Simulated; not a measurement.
# HfH3F: a trial structure relaxed, part 3 of 3

The task: take a trial cell of HfH3F to zero force and stress.

DFT PBE, scalar-relativistic, plane waves, PAW. Earlier steps stand in the parts before.

## 5. Full relaxation

The end of the coarse run is made exact in the group found at a tolerance of 0.06 Å and reduced to its primitive cell.

Contents of input.yaml:

```yaml
crystal:
  lattice:
    - [-1.6333038098, 2.5730388977, 2.427689727]
    - [1.6333038098, -2.5730388977, 2.427689727]
    - [1.6333038098, 2.5730388977, -2.427689727]
  atoms:
    - { symbol: Hf, position: [0.3996265581, 0.8996265581, 0.5] }
    - { symbol: H, position: [0.7584035435, 0.5795245955, 0.1788789479] }
    - { symbol: H, position: [0.7697633871, 0.2697633871, 0.5] }
    - { symbol: H, position: [0.4006456476, 0.5795245955, 0.8211210521] }
    - { symbol: F, position: [0.108516538, 0.108516538, 0.0] }
basis:
  ecutwfc: 420
kpoints:
  mp_grid: { grid: [10, 10, 10] }
hamiltonian:
  xc: pbe
scf:
  occupations: { method: gaussian, width: 0.02 }
output:
  forces: true
  stress: true
  eigenvalues: true
relax:
  adjacent_minimum: "off"
  f_tol: 0.01
  max_steps: 80
  cell: { stress_tol: 0.05 }
```

The run is started by

```
dft run input.yaml --threads 1 --pin off --max-ram 2560MiB --backend cpu --events-out ev --progress --plain --runs-dir out
```

The program printed:

```text
Warning: RAYON_NUM_THREADS=1 ignored (pool sized by the plan → 1); use --threads N
Engine: dft, x86_64-unknown-linux-gnu
Pseudopotentials: kind: paw
Pseudopotential: Hf, paw, valence charge 26, recommended cutoff 420 eV (normal), Hf.paw
Pseudopotential: H, paw, valence charge 1, recommended cutoff 420 eV (normal), H.paw
Pseudopotential: F, paw, valence charge 7, recommended cutoff 420 eV (normal), F.paw
Functional definition: PBE
  parameter kappa = 0.804
  parameter beta = 0.06672455060314922
  exchange = pbe_x(kappa = kappa, mu = beta*pi^2/3)
  correlation = pbe_c(beta = beta)
Crystal: 5 atoms, lattice volume = 40.810 Å³
Basis set: ecut = 420 eV, 797 PW (Γ), exchange–correlation on 54×54×54 points (8 copies of the dense FFT grid, shifted against one another)
Bands: 23, of which v1, the nominal top of the filled ones, is band 18 counted from 1 (17 counted from 0)
Symmetry: 4 space group operations
Space group: Imm2 (ITA 44), of the structure as read, at distance tolerance 3.4e-5 Å
k-points: 171 of 1000 (time reversal used)
Non-local potential: Hf, projectors of the file, l = 0: 3, l = 1: 2, l = 2: 2, l = 3: 3
Non-local potential: H, projectors of the file, l = 0: 2, l = 1: 1
Non-local potential: F, projectors of the file, l = 0: 2, l = 1: 2, l = 2: 1
PAW form: soft (Blöchl's): semilocal exchange-correlation on the pseudo side does not see the compensation charge
PAW one-centre angular grid: Hf, 590 points (default); XC on 64 Gauss nodes
PAW one-centre angular grid: H, 110 points (default); XC on 64 Gauss nodes
PAW one-centre angular grid: F, 110 points (default); XC on 64 Gauss nodes
Initial density: superposition of atomic densities (neutral atoms: chi_scale 0, normalization atom), corrected by the library's trained network
Initial wavefunctions: pseudopotential atomic-orbital guess
Functional: x = pbe(κ = 0.804, μ = 0.2195149727645171), c = pbe(β = 0.06672455060314922)
SCF iter   1: F=—  HF=-16578.627394 eV  |F-HF|=—  |Δ(HF+E_count)|=         —  Δρ=9.68e-3  dr2=2.98e-2  ethr=1.77e-3  ⟨swp⟩=5.0  Hψ=15112  notcnv=0
preconditioner: auto → none  [insulator: Δε(μ)=2.203 eV  Ē_g=18.120 eV  σ=0.020 eV  W_gap=1.00  n_scr=16 (ndim 8)  ℏωp=33.9 eV  f_vac=0.000  D(μ)=0.00/eV (n_scr^D=0)  ε∞_Penn≈4.5]
SCF iter   2: F=—  HF=-16578.622729 eV  |F-HF|=—  |Δ(HF+E_count)|=   4.66e-3  Δρ=3.59e-3  dr2=3.53e-3  ethr=8.28e-5  ⟨swp⟩=2.3  Hψ=7201  notcnv=0  defer=171
SCF iter   3: F=—  HF=-16578.622929 eV  |F-HF|=—  |Δ(HF+E_count)|=   2.00e-4  Δρ=9.53e-4  dr2=2.46e-4  ethr=9.81e-6  ⟨swp⟩=2.5  Hψ=6046  notcnv=0  defer=171
SCF iter   4: F=—  HF=-16578.622976 eV  |F-HF|=—  |Δ(HF+E_count)|=   4.69e-5  Δρ=1.44e-4  dr2=5.93e-6  ethr=6.84e-7  ⟨swp⟩=2.2  Hψ=6532  notcnv=0  defer=171
SCF iter   5: F=—  HF=-16578.622955 eV  |F-HF|=—  |Δ(HF+E_count)|=   2.11e-5  Δρ=5.47e-5  dr2=5.67e-7  ethr=1.65e-8  ⟨swp⟩=2.0  Hψ=6837  notcnv=0  defer=171
SCF iter   6: F=-16578.622955 eV  HF=-16578.622955 eV  |F-HF|=3.34e-9  |Δ(HF+E_count)|=   1.07e-8  Δρ=1.62e-5  dr2=6.33e-8  ethr=2.78e-10  ⟨swp⟩=8.8  Hψ=18924  notcnv=0
SCF 1 converged in 6 iterations: F = -16578.622955 eV  dr2 = 6.33e-8
relax step   1: F+E_penalty+E_count = -16578.62295504 eV  Δ(F+E_penalty+E_count) = +0.000e0 eV  max|allowed force component| = 2.319e-3 eV/Å  Δτ_max = 0.0000 Å  P = +0.114 GPa  Ω = 40.810 Å³  (6 SCF iters, dr2 threshold 1.00e-7 eV, accepted)
Crystal: 5 atoms, lattice volume = 40.891 Å³
Basis set: ecut = 420 eV, 801 PW (Γ), exchange–correlation on 54×54×54 points (8 copies of the dense FFT grid, shifted against one another)
Initial density: handed on by an earlier stage of this run
Initial wavefunctions: those handed on with the density
iter 1 solved again at ethr=9.58e-7 eV; its pass at ethr=3.10e-3 eV (dr2=3.45e-4 eV) is discarded
SCF iter   1: F=—  HF=-16578.622757 eV  |F-HF|=—  |Δ(HF+E_count)|=         —  Δρ=9.75e-4  dr2=3.59e-4  ethr=9.58e-7  ⟨swp⟩=2.0  Hψ=18970  notcnv=0
preconditioner: auto → none  [insulator: Δε(μ)=2.168 eV  Ē_g=18.082 eV  σ=0.020 eV  W_gap=1.00  n_scr=16 (ndim 8)  ℏωp=33.9 eV  f_vac=0.000  D(μ)=0.00/eV (n_scr^D=0)  ε∞_Penn≈4.5]
SCF iter   2: F=—  HF=-16578.622628 eV  |F-HF|=—  |Δ(HF+E_count)|=   1.29e-4  Δρ=3.06e-4  dr2=2.15e-5  ethr=9.58e-7  ⟨swp⟩=2.0  Hψ=4900  notcnv=0
SCF iter   3: F=—  HF=-16578.622591 eV  |F-HF|=—  |Δ(HF+E_count)|=   3.71e-5  Δρ=9.21e-5  dr2=9.26e-7  ethr=5.96e-8  ⟨swp⟩=2.0  Hψ=4933  notcnv=0
SCF iter   4: F=—  HF=-16578.622591 eV  |F-HF|=—  |Δ(HF+E_count)|=   1.60e-7  Δρ=2.22e-5  dr2=6.87e-8  ethr=2.57e-9  ⟨swp⟩=2.0  Hψ=6841  notcnv=0
iter 5 did not close the SCF: its close was put off for the readings that it lacked (scf_convergence_deferred on its scf_iter line)
SCF iter   5: F=-16578.622591 eV  HF=-16578.622591 eV  |F-HF|=5.35e-10  |Δ(HF+E_count)|=   6.80e-8  Δρ=6.70e-6  dr2=5.01e-9  ethr=1.91e-10  ⟨swp⟩=2.0  Hψ=6998  notcnv=0
SCF iter   6: F=-16578.622591 eV  HF=-16578.622591 eV  |F-HF|=7.28e-11  |Δ(HF+E_count)|=   1.23e-9  Δρ=1.44e-6  dr2=2.58e-10  ethr=1.39e-11  ⟨swp⟩=2.0  Hψ=13311  notcnv=0
SCF 2 converged in 6 iterations: F = -16578.622591 eV  dr2 = 2.58e-10
relax step   2: F+E_penalty+E_count = -16578.62259094 eV  Δ(F+E_penalty+E_count) = +3.641e-4 eV  max|allowed force component| = 2.334e-2 eV/Å  Δτ_max = 0.0039 Å  P = -0.140 GPa  Ω = 40.891 Å³  energy of the carried Pulay correction = -2.698e-4 eV  (6 SCF iters, dr2 threshold 2.09e-7 eV, rejected (line search))
Crystal: 5 atoms, lattice volume = 40.838 Å³
Basis set: ecut = 420 eV, 793 PW (Γ), exchange–correlation on 54×54×54 points (8 copies of the dense FFT grid, shifted against one another)
iter 1 solved again at ethr=4.22e-7 eV; its pass at ethr=3.10e-3 eV (dr2=1.52e-4 eV) is discarded
SCF iter   1: F=—  HF=-16578.622989 eV  |F-HF|=—  |Δ(HF+E_count)|=         —  Δρ=7.12e-4  dr2=1.58e-4  ethr=4.22e-7  ⟨swp⟩=2.0  Hψ=17717  notcnv=0
preconditioner: auto → none  [insulator: Δε(μ)=2.159 eV  Ē_g=18.083 eV  σ=0.020 eV  W_gap=1.00  n_scr=16 (ndim 8)  ℏωp=33.9 eV  f_vac=0.000  D(μ)=0.00/eV (n_scr^D=0)  ε∞_Penn≈4.5]
SCF iter   2: F=—  HF=-16578.622934 eV  |F-HF|=—  |Δ(HF+E_count)|=   5.51e-5  Δρ=2.40e-4  dr2=1.19e-5  ethr=4.22e-7  ⟨swp⟩=2.0  Hψ=4909  notcnv=0
SCF iter   3: F=—  HF=-16578.622905 eV  |F-HF|=—  |Δ(HF+E_count)|=   2.90e-5  Δρ=6.80e-5  dr2=5.21e-7  ethr=3.31e-8  ⟨swp⟩=2.0  Hψ=4889  notcnv=0
SCF iter   4: F=—  HF=-16578.622904 eV  |F-HF|=—  |Δ(HF+E_count)|=   7.81e-7  Δρ=1.81e-5  dr2=4.35e-8  ethr=1.45e-9  ⟨swp⟩=2.0  Hψ=6780  notcnv=0
SCF iter   5: F=—  HF=-16578.622904 eV  |F-HF|=—  |Δ(HF+E_count)|=   1.75e-9  Δρ=3.77e-6  dr2=1.75e-9  ethr=1.21e-10  ⟨swp⟩=2.0  Hψ=6933  notcnv=0
SCF iter   6: F=—  HF=-16578.622904 eV  |F-HF|=—  |Δ(HF+E_count)|=  1.53e-10  Δρ=1.17e-6  dr2=1.90e-10  ethr=4.86e-12  ⟨swp⟩=2.0  Hψ=7011  notcnv=0
SCF iter   7: F=-16578.622904 eV  HF=-16578.622904 eV  |F-HF|=7.28e-12  |Δ(HF+E_count)|=  2.18e-11  Δρ=3.06e-7  dr2=1.16e-11  ethr=1.00e-12  ⟨swp⟩=4.8  Hψ=14781  notcnv=0
SCF 3 converged in 7 iterations: F = -16578.622904 eV  dr2 = 1.16e-11
relax step   3: F+E_penalty+E_count = -16578.62290400 eV  Δ(F+E_penalty+E_count) = +5.103e-5 eV  max|allowed force component| = 4.114e-3 eV/Å  Δτ_max = 0.0010 Å  P = -0.020 GPa  Ω = 40.838 Å³  energy of the carried Pulay correction = -9.644e-5 eV  (7 SCF iters, accepted)
Initial wavefunctions: pseudopotential atomic-orbital guess (no wavefunctions were taken with the density)
iter 1 solved again at ethr=4.21e-8 eV; its pass at ethr=3.10e-3 eV (dr2=1.52e-5 eV) is discarded
SCF iter   1: F=—  HF=-16578.623018 eV  |F-HF|=—  |Δ(HF+E_count)|=         —  Δρ=3.00e-5  dr2=1.08e-8  ethr=4.21e-8  ⟨swp⟩=3.1  Hψ=26556  notcnv=0
preconditioner: auto → none  [insulator: Δε(μ)=2.160 eV  Ē_g=18.084 eV  σ=0.020 eV  W_gap=1.00  n_scr=16 (ndim 8)  ℏωp=33.9 eV  f_vac=0.000  D(μ)=0.00/eV (n_scr^D=0)  ε∞_Penn≈4.5]
SCF iter   2: F=—  HF=-16578.622995 eV  |F-HF|=—  |Δ(HF+E_count)|=   2.32e-5  Δρ=1.50e-5  dr2=2.62e-9  ethr=3.00e-11  ⟨swp⟩=2.6  Hψ=7677  notcnv=0
SCF iter   3: F=—  HF=-16578.622995 eV  |F-HF|=—  |Δ(HF+E_count)|=   6.47e-7  Δρ=2.41e-6  dr2=1.72e-10  ethr=7.28e-12  ⟨swp⟩=2.4  Hψ=6515  notcnv=0
iter 4 did not close the SCF: its close was put off for the readings that it lacked (scf_convergence_deferred on its scf_iter line)
SCF iter   4: F=-16578.622995 eV  HF=-16578.622995 eV  |F-HF|=7.28e-12  |Δ(HF+E_count)|=   1.54e-8  Δρ=2.28e-7  dr2=9.14e-12  ethr=1.00e-12  ⟨swp⟩=2.4  Hψ=7222  notcnv=0
iter 5 did not close the SCF: its close was put off for the readings that it lacked (scf_convergence_deferred on its scf_iter line)
SCF iter   5: F=-16578.622995 eV  HF=-16578.622995 eV  |F-HF|=3.64e-12  |Δ(HF+E_count)|=  1.46e-11  Δρ=9.77e-8  dr2=1.31e-12  ethr=1.00e-12  ⟨swp⟩=1.0  Hψ=3933  notcnv=0
iter 6 did not close the SCF: its close was put off for the readings that it lacked (scf_convergence_deferred on its scf_iter line)
SCF iter   6: F=-16578.622995 eV  HF=-16578.622995 eV  |F-HF|=3.64e-12  |Δ(HF+E_count)|=  3.64e-12  Δρ=1.89e-8  dr2=2.67e-14  ethr=1.00e-12  ⟨swp⟩=1.0  Hψ=3933  notcnv=0
iter 7 did not close the SCF: its close was put off for the readings that it lacked (scf_convergence_deferred on its scf_iter line)
SCF iter   7: F=-16578.622995 eV  HF=-16578.622995 eV  |F-HF|=3.64e-12  |Δ(HF+E_count)|=  3.64e-12  Δρ=4.17e-9  dr2=2.62e-15  ethr=1.00e-12  ⟨swp⟩=1.0  Hψ=3933  notcnv=0
SCF iter   8: F=-16578.622995 eV  HF=-16578.622995 eV  |F-HF|=3.64e-12  |Δ(HF+E_count)|=  7.28e-12  Δρ=1.91e-9  dr2=4.94e-16  ethr=1.00e-12  ⟨swp⟩=1.3  Hψ=8775  notcnv=0
SCF 4 converged in 8 iterations: F = -16578.622995 eV  dr2 = 4.94e-16
relax step   4: F+E_penalty+E_count = -16578.62299524 eV  Δ(F+E_penalty+E_count) = -9.124e-5 eV  max|allowed force component| = 4.138e-3 eV/Å  Δτ_max = 0.0000 Å  P = -0.017 GPa  Ω = 40.838 Å³  stress off target by 4.70e-2 GPa  SCF on the basis re-selected at this cell (its energy is not comparable with the rows above)  (8 SCF iters)
basis re-selected at this cell: Δ(F+E_penalty+E_count) = -9.124e-5 eV, ΔP = +0.004 GPa vs the last step (what re-selecting the basis moved, of the pressure what is left beyond the Pulay correction that the steps carried, after the strain that the cell walked since its last selection, with what the two solves' SCF thresholds leave and, on support functions, any second-order correction that the steps lacked; it is no measure of the basis error at this ecutwfc). This SCF's stress stands 4.70e-2 GPa from its target on what of the cell is left free (relax.cell.stress_tol is 5.00e-2 GPa) and its largest allowed force component is 4.14e-3 eV/Å (relax.f_tol is 1.00e-2 eV/Å): within both
SCF converged after 8 iterations
Free energy (F): -16578.622995 eV
Harris-Foulkes:  -16578.622995 eV  (|F-HF|=3.64e-12)
Internal energy: -16578.622995 eV  (E = F + TS)
E sigma→0 (E₀):  -16578.622995 eV
Fermi energy:    12.728166 eV
--- Per-component energies (eV) ---
  E_band       = -155.260781
  E_kinetic    = 667.422475
  E_local      = -6607.580359  (includes V_loc(G=0)·N_el)
  E_nonlocal   = -1166.669604
  E_hartree    = 2996.824039
  E_xc         = -405.862470
  E_vxc        = -402.313097  (∫ρ·V_xc dr)
  E_paw        = -7127.508169  (= ΣΔE_a)
  E_vpaw       = 1360.233441  (= ΣTr[D̂ρ^β])
  E_aug_tail   = -0.001713  (compensation charges beyond the density's cutoff)
  E_ewald      = -4935.247193
  E_smearing   = -0.000000  (= −TS)
  E_closure    = -0.000000  (closes the sum)
  Σ components = -16578.622995   (vs F -16578.622995, Δ=0.00e0)
--- Forces (eV/Å), atoms counted from 1 ---
  atom   1  Hf     0.00000000     0.00000000     0.00360983
  atom   2  H      0.00000000    -0.00106616     0.00097560
  atom   3  H      0.00000000     0.00000000    -0.00142277
  atom   4  H      0.00000000     0.00106616     0.00097560
  atom   5  F      0.00000000     0.00000000    -0.00413821
  max |Σ_I F_I| component: 4.70e-8 eV/Å
--- Stress (GPa, compression-positive) ---
        0.035609       0.000000       0.000000
        0.000000      -0.047023       0.000000
        0.000000       0.000000      -0.038264
  P = ⅓ Tr σ = -0.0166 GPa (-0.166 kbar)
--- Band table (eV; the first three rows and the last of 171) ---
  k-point 0: bands = ["-50.2873", "-19.0949", "-18.8156", "-18.7354", "-12.5141", "-0.3252", "-0.2908", "-0.2721", "-0.2154", "-0.2058", "-0.1376", "-0.1113", "4.6545", "5.4034", "5.4104", "5.6081", "10.5382", "11.6481", "14.4584", "14.6512", "16.4329", "16.8774", "18.2844"]
  k-point 1: bands = ["-50.2857", "-19.0962", "-18.8347", "-18.7601", "-12.4886", "-0.3226", "-0.2923", "-0.2713", "-0.2181", "-0.2046", "-0.1348", "-0.1127", "4.3743", "5.4068", "5.5084", "6.1370", "10.1748", "11.5305", "14.2240", "14.7662", "16.3227", "17.6143", "18.5002"]
  k-point 2: bands = ["-50.2814", "-19.1020", "-18.9390", "-18.7643", "-12.4277", "-0.3158", "-0.2959", "-0.2706", "-0.2244", "-0.2017", "-0.1289", "-0.1133", "4.0983", "5.5515", "5.6405", "7.0415", "9.3987", "11.3161", "13.9298", "15.0457", "16.2766", "18.5313", "19.2585"]
  k-point 170: bands = ["-50.2829", "-19.1821", "-18.9316", "-18.7588", "-12.3746", "-0.3207", "-0.2867", "-0.2711", "-0.2266", "-0.1971", "-0.1278", "-0.1158", "4.6535", "5.2717", "5.7201", "7.1782", "9.8714", "11.4140", "15.3345", "15.8049", "15.8096", "16.7324", "17.4491"]
--- Relaxed structure (3 steps of the walk, 2 accepted, 1 SCFs on fresh bases) ---
  F+E_penalty+E_count = -16578.62299524 eV   max|allowed force component| = 4.138e-3 eV/Å   (the final SCF, on the basis selected at the relaxed cell)
  cell:  # Å, volume = 40.8380 Å³
    - [-1.6351441949293897, 2.5719451843460264, 2.4276535069645035]
    - [1.6351441949293897, -2.5719451843460264, 2.4276535069645035]
    - [1.6351441949293897, 2.5719451843460264, -2.4276535069645035]
  atoms:
    - { symbol: Hf, position: [0.3995485705725204, 0.8995485705725206, 0.4999999999999999] }
    - { symbol: H, position: [0.7584432671465988, 0.579457415208344, 0.17898585193825475] }
    - { symbol: H, position: [0.7697745547962389, 0.2697745547962388, 0.49999999999999994] }
    - { symbol: H, position: [0.4004715632700895, 0.5794574152083443, 0.8210141480617454] }
    - { symbol: F, position: [0.10871771846455225, 0.10871771846455222, 2.2903213179096874e-18] }
```

Run time: 64 s. Hardware: 1 thread of Intel Xeon Platinum 8259CL at 2.50GHz (Skylake/Cascade Lake), shared host; peak memory 0.53 GiB.

Step by step:

| step | E - E(step 1) (eV/cell) | largest force component (eV/Å) | pressure (GPa) | volume (Å³) |
| --- | --- | --- | --- | --- |
| 1 | 0.0000 | 0.0023 | 0.11 | 40.81 |
| 2 | 0.0004 | 0.0233 | -0.14 | 40.89 |
| 3 | 0.0001 | 0.0041 | -0.02 | 40.84 |
| 4 | 0.0000 | 0.0041 | -0.02 | 40.84 |

Step 1 is the start. Step 4 repeats the geometry before it on a plane-wave basis chosen anew for that cell, so its energy need not be comparable with the rows above. Step 2 was tried and not accepted.

Lengths and angles in the start's conventional setting:

|  | before | after | change |
| --- | --- | --- | --- |
| a (Å) | 3.267 | 3.270 | +0.1 % |
| b (Å) | 5.146 | 5.144 | 0.0 % |
| c (Å) | 4.855 | 4.855 | 0.0 % |
| volume (Å³/atom) | 8.16 | 8.17 | +0.1 % |
| shortest distance (Å) | 1.797 | 1.798 | 0.0 % |
| space group (0.01 Å) | Imm2 | Imm2 | same |

Forces and stress were held to the start's 4 operations: a distortion of lower symmetry was not tested.

## 6. What came out

The summary covers parts 1 to 3. Changes of volume or cell count from the first structure of part 1.

| quantity | value |
| --- | --- |
| symmetry at the end (tolerance 0.02 Å) | space group Imm2 (No. 44) |
| conventional cell | a = 3.270 Å, b = 5.144 Å, c = 4.855 Å, α = 90.00°, β = 90.00°, γ = 90.00° |
| volume | 8.17 Å³/atom |
| energy over the elements (uncorrected; H, N, O, F and Cl as molecules) | -0.81 eV/atom |
| gap on the mesh | 2.16 eV |

In words: The symmetry goes from space group Cm (No. 8) to space group Imm2 (No. 44), and the volume per atom shrinks by 30.6 % from the first guess. It lies below the elements, which doesn't yet make it stable: competing phases were not computed in this session. No finished test with a distortion of lower symmetry is shown, so the end may be a saddle point. These runs have no spin-orbit coupling; with Hf it would split and shift bands.
